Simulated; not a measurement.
# AlGaH₄: a spread of methods and bases

How do the results and run time of AlGaH₄ respond when the settings are drawn wide?

The runs use an electronic-structure code, Gaussian basis; the settings change from run to run.

**1. The geometry**

An earlier PBE0-D4 in a triple-zeta def2 set relaxation fixed the geometry.

6 atoms, charge 0, spin multiplicity 1.

Atoms are counted from 1 here; the program's logs count them from 0.

Bond lengths: Al1–Ga2 2.446 Å, Al1–H3 1.582 Å, Al1–H4 1.582 Å, Al1–H5 1.713 Å, Ga2–H6 1.592 Å. Angles: Ga2–Al1–H3 114.1°, Ga2–Al1–H4 113.7°, Ga2–Al1–H5 54.3°, H3–Al1–H4 128.1°, H3–Al1–H5 111.8°, H4–Al1–H5 111.6°, Al1–Ga2–H6 143.5°.

**2. B2GP-PLYP/STO-3G**

Set apart from the defaults: coordinates scaled by 1.25, density fitting with cc-pVTZ-jkfit, high accuracy.

File in.yaml:

```yaml
crystal:
  periodic: [false, false, false]
  atoms:
    - {symbol: Al, position_ang: [-0.046392, -1.295844, -0.027464]}
    - {symbol: Ga, position_ang: [-0.542185, 1.658474, -0.638020]}
    - {symbol: H, position_ang: [-1.424481, -2.124988, 1.122868]}
    - {symbol: H, position_ang: [1.160423, -2.182297, -1.319345]}
    - {symbol: H, position_ang: [0.909871, 0.357539, 0.940719]}
    - {symbol: H, position_ang: [-0.004611, 3.507116, -0.136507]}
basis:
  gaussian: {orbitals: STO-3G, fitting: {mean_field: cc-pVTZ-jkfit}}
hamiltonian: {xc: {name: B2GP-PLYP}}
accuracy: high
output: {forces: true}
```

Started as:

```
> dft run in.yaml --threads 2 --pin off --events-out ev --progress --plain --max-ram 4352MiB
```

What it wrote:

```text
Functional definition: B2GP-PLYP
  name "B2GP-PLYP"
  cite "Karton, Tarnopolsky, Lamère, Schatz & Martin, J. Phys. Chem. A 112, 12868 (2008) doi:10.1021/jp801805p"
  cite "Becke, Phys. Rev. A 38, 3098 (1988) doi:10.1103/PhysRevA.38.3098"
  cite "Lee, Yang & Parr, Phys. Rev. B 37, 785 (1988) doi:10.1103/PhysRevB.37.785"
  parameter a = 0.65
  parameter c = 0.36
  exchange = (1 - a)*b88_x + a*exact_x
  correlation = (1 - c)*lyp_c + c*(mp2_os + mp2_ss)
448 factors; integrals over basis functions are off by at most 1.7e-2 eV
mean field evaluation 1: about -57955.3696 eV, gradient 1.6e2 eV
mean field evaluation 2: about -57955.3694 eV, gradient 1.6e2 eV
mean field evaluation 4: about -57446.8935 eV, gradient 3.2e2 eV
mean field evaluation 8: about -58312.0930 eV, gradient 1.8e1 eV
mean field evaluation 16: about -58315.0036 eV, gradient 2.2e0 eV
mean field evaluation 32: about -58315.7967 eV, gradient 2.8e-2 eV
mean field evaluation 64: about -58315.7674 eV, gradient 3.4e-1 eV
mean field evaluation 96: about -58284.6439 eV, gradient 5.3e1 eV
mean field evaluation 128: about -58291.1429 eV, gradient 5.0e1 eV
mean field evaluation 160: about -58315.7611 eV, gradient 2.3e-1 eV
mean field -58315.79691030 eV, -2143.0660085868 hartree, gradient 2.0e-8 eV, S^2 0.000000; 8 other end points of the search recorded, 0 dependent functions left out; unrestricted orbitals would lower it
14 core orbitals not correlated: weight in the atoms' cores, before any rotation towards them, 1.000 or more for the frozen orbitals, at most 0.000 for the correlated occupied ones
reference -58315.79692665 eV, -2143.0660091875 hartree; 10, 10 occupied and 7, 7 virtual orbitals, 448 factors
second order -5.33079557 eV of doubles, -0.00000000 eV of singles
the calculation of the forces begins
Total energy: -58317.71601306 eV, -2143.1365343122 hartree
Atom 0 at    -0.046392    -1.295844    -0.027464 Å, force     1.168958    -0.369956     0.906910 eV/Å
Atom 1 at    -0.542185     1.658474    -0.638020 Å, force     1.484221     1.506408     1.911785 eV/Å
Atom 2 at    -1.424481    -2.124988     1.122868 Å, force     3.344140     2.155794    -2.989304 eV/Å
Atom 3 at     1.160423    -2.182297    -1.319345 Å, force    -3.109962     2.237173     3.154449 eV/Å
Atom 4 at     0.909871     0.357539     0.940719 Å, force    -2.115717    -1.734764    -2.033648 eV/Å
Atom 5 at    -0.004611     3.507116    -0.136507 Å, force    -0.771640    -3.794654    -0.950192 eV/Å
Dipole moment:     0.036843    -0.349634     0.028947 e Å
```

It took 8 s on 2 threads of Arm Neoverse V1, shared host.

Largest force 4.977 eV/Å, dipole 1.69 D.

**3. wPBEh/6-31G**

This run has atoms shaken by 0.15 Å.

File in.yaml:

```yaml
crystal:
  periodic: [false, false, false]
  atoms:
    - {symbol: Al, position_ang: [0.082996, -0.836043, -0.322304]}
    - {symbol: Ga, position_ang: [-0.253867, 1.360205, -0.734764]}
    - {symbol: H, position_ang: [-1.174127, -1.614997, 0.703817]}
    - {symbol: H, position_ang: [0.783228, -1.797001, -1.205339]}
    - {symbol: H, position_ang: [0.643287, 0.224182, 0.567537]}
    - {symbol: H, position_ang: [-0.231087, 2.805905, 0.037114]}
basis:
  gaussian: {orbitals: 6-31G}
hamiltonian: {xc: {name: wPBEh}}
output: {forces: true}
```

Same command.

What it wrote:

```text
Functional definition: wPBEh
  name "wPBEh"
  cite "Heyd, Scuseria & Ernzerhof, J. Chem. Phys. 118, 8207 (2003) doi:10.1063/1.1564060"
  cite "Krukau, Vydrov, Izmaylov & Scuseria, J. Chem. Phys. 125, 224106 (2006) doi:10.1063/1.2404663"
  cite "Heyd & Scuseria, J. Chem. Phys. 120, 7274 (2004) doi:10.1063/1.1668634"
  cite "Ernzerhof & Perdew, J. Chem. Phys. 109, 3313 (1998) doi:10.1063/1.476928"
  cite "Perdew, Burke & Ernzerhof, Phys. Rev. Lett. 77, 3865 (1996) doi:10.1103/PhysRevLett.77.3865"
  parent pbe
  parameter a = 0.25
  parameter omega = 0.11/bohr
  exchange = wpbe_x - a*pbe_x_sr(omega) + a*exact_x_sr(omega)
  correlation = pbe_c
516 factors; integrals over basis functions are off by at most 5.0e-4 eV
87 factors; integrals over basis functions are off by at most 5.4e-7 eV
mean field evaluation 1: about -59016.7746 eV, gradient 1.7e1 eV
mean field evaluation 2: about -59016.6364 eV, gradient 1.9e1 eV
mean field evaluation 4: about -59017.6117 eV, gradient 2.7e-1 eV
mean field evaluation 8: about -59017.6344 eV, gradient 2.7e-2 eV
mean field -59017.63440318 eV, -2168.8580607274 hartree, gradient 4.2e-5 eV, S^2 0.000000; 0 other end points of the search recorded, 0 dependent functions left out
the calculation of the forces begins
reference -59017.63445583 eV, -2168.8580626622 hartree; 24, 24 occupied and 26, 26 virtual orbitals, 516 factors
Total energy: -59017.63445583 eV, -2168.8580626622 hartree
Atom 0 at     0.082996    -0.836043    -0.322304 Å, force    -2.979247    -3.718373     0.724041 eV/Å
Atom 1 at    -0.253867     1.360205    -0.734764 Å, force    -0.822594     2.420772    -0.100920 eV/Å
Atom 2 at    -1.174127    -1.614997     0.703817 Å, force     0.866647     0.943037    -0.954930 eV/Å
Atom 3 at     0.783228    -1.797001    -1.205339 Å, force     1.252260    -1.023555    -1.146107 eV/Å
Atom 4 at     0.643287     0.224182     0.567537 Å, force     1.552160     1.815467     1.810701 eV/Å
Atom 5 at    -0.231087     2.805905     0.037114 Å, force     0.130774    -0.437347    -0.332785 eV/Å
Dipole moment:     0.134550     0.511197    -0.218966 e Å
```

Run time: 1.4 s. Hardware: 2 threads of Arm Neoverse V1, shared host.

Largest force 4.819 eV/Å, dipole 2.75 D.

**4. wPBEh/aug-cc-pVDZ**

File in.yaml:

```yaml
crystal:
  periodic: [false, false, false]
  atoms:
    - {symbol: Al, position_ang: [-0.037113, -1.036675, -0.021971]}
    - {symbol: Ga, position_ang: [-0.433748, 1.326780, -0.510416]}
    - {symbol: H, position_ang: [-1.139585, -1.699990, 0.898294]}
    - {symbol: H, position_ang: [0.928338, -1.745837, -1.055476]}
    - {symbol: H, position_ang: [0.727897, 0.286031, 0.752576]}
    - {symbol: H, position_ang: [-0.003689, 2.805693, -0.109206]}
basis:
  gaussian: {orbitals: aug-cc-pVDZ}
hamiltonian: {xc: {name: wPBEh}}
```

Same command.

What it wrote:

```text
Functional definition: wPBEh
  name "wPBEh"
  cite "Heyd, Scuseria & Ernzerhof, J. Chem. Phys. 118, 8207 (2003) doi:10.1063/1.1564060"
  cite "Krukau, Vydrov, Izmaylov & Scuseria, J. Chem. Phys. 125, 224106 (2006) doi:10.1063/1.2404663"
  cite "Heyd & Scuseria, J. Chem. Phys. 120, 7274 (2004) doi:10.1063/1.1668634"
  cite "Ernzerhof & Perdew, J. Chem. Phys. 109, 3313 (1998) doi:10.1063/1.476928"
  cite "Perdew, Burke & Ernzerhof, Phys. Rev. Lett. 77, 3865 (1996) doi:10.1103/PhysRevLett.77.3865"
  parent pbe
  parameter a = 0.25
  parameter omega = 0.11/bohr
  exchange = wpbe_x - a*pbe_x_sr(omega) + a*exact_x_sr(omega)
  correlation = pbe_c
1117 factors; their error is unknown
166 factors; integrals over basis functions are off by at most 2.0e-6 eV
mean field evaluation 1: about -59026.5190 eV, gradient 1.7e1 eV
mean field evaluation 2: about -59026.7262 eV, gradient 1.4e1 eV
mean field evaluation 4: about -59027.8273 eV, gradient 4.1e-1 eV
mean field evaluation 8: about -59028.1367 eV, gradient 1.5e-1 eV
mean field -59028.13676420 eV, -2169.2440153764 hartree, gradient 2.8e-5 eV, S^2 0.000000; 0 other end points of the search recorded, 0 dependent functions left out
reference -59028.13681980 eV, -2169.2440174194 hartree; 24, 24 occupied and 75, 75 virtual orbitals, 1117 factors
Total energy: -59028.13681980 eV, -2169.2440174194 hartree
```

Wall time 2.1 s (2 threads of Arm Neoverse V1, shared host).

**5. B3LYP/cc-pVDZ**

Edit in.yaml of step 4 so:

```diff
@@ -10,3 +10,4 @@
 basis:
-  gaussian: {orbitals: aug-cc-pVDZ}
-hamiltonian: {xc: {name: wPBEh}}
+  gaussian: {orbitals: cc-pVDZ}
+hamiltonian: {xc: {name: B3LYP}}
+output: {forces: true}
```

Launched as before.

What it wrote:

```text
Functional definition: B3LYP
  name "B3LYP"
  cite "Stephens, Devlin, Chabalowski & Frisch, J. Phys. Chem. 98, 11623 (1994) doi:10.1021/j100096a001"
  cite "Becke, Phys. Rev. A 38, 3098 (1988) doi:10.1103/PhysRevA.38.3098"
  cite "Lee, Yang & Parr, Phys. Rev. B 37, 785 (1988) doi:10.1103/PhysRevB.37.785"
  cite "Vosko, Wilk & Nusair, Can. J. Phys. 58, 1200 (1980) doi:10.1139/p80-159"
  parameter a0 = 0.2
  parameter ax = 0.72
  parameter ac = 0.81
  exchange = (1 - a0 - ax)*slater_x + ax*b88_x + a0*exact_x
  correlation = (1 - ac)*vwn_rpa_c + ac*lyp_c
674 factors; integrals over basis functions are off by at most 7.7e-4 eV
mean field evaluation 1: about -59039.0510 eV, gradient 1.5e1 eV
mean field evaluation 2: about -59039.4516 eV, gradient 1.1e1 eV
mean field evaluation 4: about -59040.0230 eV, gradient 3.8e-1 eV
mean field evaluation 8: about -59040.0451 eV, gradient 1.7e-2 eV
mean field -59040.04511210 eV, -2169.6816390896 hartree, gradient 2.0e-5 eV, S^2 0.000000; 0 other end points of the search recorded, 0 dependent functions left out
the calculation of the forces begins
reference -59040.04536970 eV, -2169.6816485565 hartree; 24, 24 occupied and 41, 41 virtual orbitals, 674 factors
Total energy: -59040.04536970 eV, -2169.6816485565 hartree
Atom 0 at    -0.037113    -1.036675    -0.021971 Å, force     0.062383    -0.184158     0.069317 eV/Å
Atom 1 at    -0.433748     1.326780    -0.510416 Å, force    -0.149772     0.138561    -0.164039 eV/Å
Atom 2 at    -1.139585    -1.699990     0.898294 Å, force    -0.032556    -0.026962     0.012635 eV/Å
Atom 3 at     0.928338    -1.745837    -1.055476 Å, force     0.012366    -0.029462    -0.030462 eV/Å
Atom 4 at     0.727897     0.286031     0.752576 Å, force     0.057263    -0.029811     0.061362 eV/Å
Atom 5 at    -0.003689     2.805693    -0.109206 Å, force     0.050316     0.131832     0.051187 eV/Å
Dipole moment:    -0.077090     0.259926    -0.086674 e Å
```

It took 1.4 s on 2 threads of Arm Neoverse V1, shared host.

Largest force 0.262 eV/Å, dipole 1.37 D.

**6. BLYP/def2-TZVP**

Edit in.yaml of step 5 so:

```diff
@@ -10,4 +10,4 @@
 basis:
-  gaussian: {orbitals: cc-pVDZ}
-hamiltonian: {xc: {name: B3LYP}}
+  gaussian: {orbitals: def2-TZVP}
+hamiltonian: {xc: {name: BLYP}}
 output: {forces: true}
```

Same command.

What it wrote:

```text
Functional definition: BLYP
  name "BLYP"
  cite "Becke, Phys. Rev. A 38, 3098 (1988) doi:10.1103/PhysRevA.38.3098"
  cite "Lee, Yang & Parr, Phys. Rev. B 37, 785 (1988) doi:10.1103/PhysRevB.37.785"
  parameter beta = 0.0042
  parameter a = 0.04918
  parameter b = 0.132
  parameter c = 0.2533
  parameter d = 0.349
  exchange = b88_x(beta = beta)
  correlation = lyp_c(a = a, b = b, c = c, d = d)
803 factors; their error is unknown
mean field evaluation 1: about -59038.1752 eV, gradient 3.9e1 eV
mean field evaluation 2: about -59035.0987 eV, gradient 6.1e1 eV
mean field evaluation 4: about -59040.9836 eV, gradient 2.6e0 eV
mean field evaluation 8: about -59041.0133 eV, gradient 2.9e-2 eV
mean field -59040.99810913 eV, -2169.7166610846 hartree, gradient 6.6e-5 eV, S^2 0.000000; 0 other end points of the search recorded, 0 dependent functions left out
the calculation of the forces begins
reference -59040.99846409 eV, -2169.7166741291 hartree; 24, 24 occupied and 85, 85 virtual orbitals, 803 factors
Total energy: -59040.99846409 eV, -2169.7166741291 hartree
Atom 0 at    -0.037113    -1.036675    -0.021971 Å, force     0.089522    -0.118071     0.096307 eV/Å
Atom 1 at    -0.433748     1.326780    -0.510416 Å, force    -0.177441     0.039752    -0.189732 eV/Å
Atom 2 at    -1.139585    -1.699990     0.898294 Å, force    -0.024940    -0.029247     0.002552 eV/Å
Atom 3 at     0.928338    -1.745837    -1.055476 Å, force     0.001811    -0.031112    -0.023453 eV/Å
Atom 4 at     0.727897     0.286031     0.752576 Å, force     0.035203    -0.078192     0.039472 eV/Å
Atom 5 at    -0.003689     2.805693    -0.109206 Å, force     0.075845     0.216870     0.074854 eV/Å
Dipole moment:    -0.087448     0.226467    -0.096564 e Å
```

Run time: 1.4 s. Hardware: 2 threads of Arm Neoverse V1, shared host.

Largest force 0.263 eV/Å, dipole 1.25 D.

(Continued in part 2 of 2.)
